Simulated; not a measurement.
## GdAlO3: the effect of fixed moment

GdAlO3:

```xyz
5
Lattice="3.7353 0.0000 0.0000 0.0000 3.7353 0.0000 0.0000 0.0000 3.7353" Properties=species:S:1:pos:R:3 pbc="T T T"
Gd    0.0000    0.0000    0.0000
Al    1.8677    1.8677    1.8677
O     1.8677    1.8677    0.0000
O     1.8677    0.0000    1.8677
O     0.0000    1.8677    1.8677
```

The cell comes from a database or a generator and needn't be the stable form of this composition.

Alike in all runs:

| Property | Result |
| --- | --- |
| Program | unnamed code |
| Task | single point |
| Functional | PBEsol |
| Potentials or basis | built-in PAW |
| Cutoff | 420 eV (not typed: the program's choice for these potentials) |
| k mesh | 6 × 6 × 6 |
| Occupations | fermi-dirac, width 0.05 eV |

```tsv
fixed moment	spin	starting moments	energy over the lowest run (meV/atom)	pressure (GPa)
0	collinear spin, program default start	-	1621.1	-7.5
1.8	collinear spin, ferromagnetic start	[1.8, 0.0, 0.0, 0.0, 0.0] μB	1176.6	-5.6
3.5	collinear spin, ferromagnetic start	[3.5, 0.0, 0.0, 0.0, 0.0] μB	1017.4	-4.4
5.2	collinear spin, ferromagnetic start	[5.2, 0.0, 0.0, 0.0, 0.0] μB	?	?
7	collinear spin, ferromagnetic start	[7.0, 0.0, 0.0, 0.0, 0.0] μB	0.0	-6.2
8.8	collinear spin, ferromagnetic start	[8.8, 0.0, 0.0, 0.0, 0.0] μB	964.7	4.3
10.5	collinear spin, ferromagnetic start	[10.5, 0.0, 0.0, 0.0, 0.0] μB	2214.6	20.3
14	collinear spin, ferromagnetic start	[14.0, 0.0, 0.0, 0.0, 0.0] μB	5448.1	63.4
```

Q: What does the run with fixed moment 5.2 give?

A: Energy over the lowest run 572.8 meV/atom; pressure -3.6 GPa.

Worked out: A parabola through the other rows of the energy over the lowest run, of slope 6.85 meV/atom per unit of fixed moment there, gives 244.3 meV/atom, against the run's 572.8. A parabola through the other rows of the pressure, of slope 2.18 GPa per unit of fixed moment there, gives -9.2 GPa, against the run's -3.6.

Caveats: the total moment is fixed, so each spin has its own Fermi level; the PAW data sets come from PBE, with cores solved anew for the run's functional, which leaves a small shift of forces and pressure; the thresholds are loose for stress; a cell with one magnetic atom can't hold antiferromagnetic order, which such compounds often take (some runs); the pressure on the cell as given is tens of GPa (some runs).

Run times: 8 timed runs behind this (PBEsol single point; inputs of 5 atoms) took 3.4 to 8.6 s of wall time each (median 5.4 s), on 2 threads of Arm Neoverse V1. Launch command: `dft run input.yaml --threads 2 --pin off --max-ram 5632MiB --backend cpu --events-out ev --progress --plain --runs-dir out`. The hosts were shared with other jobs. The program was a development build.
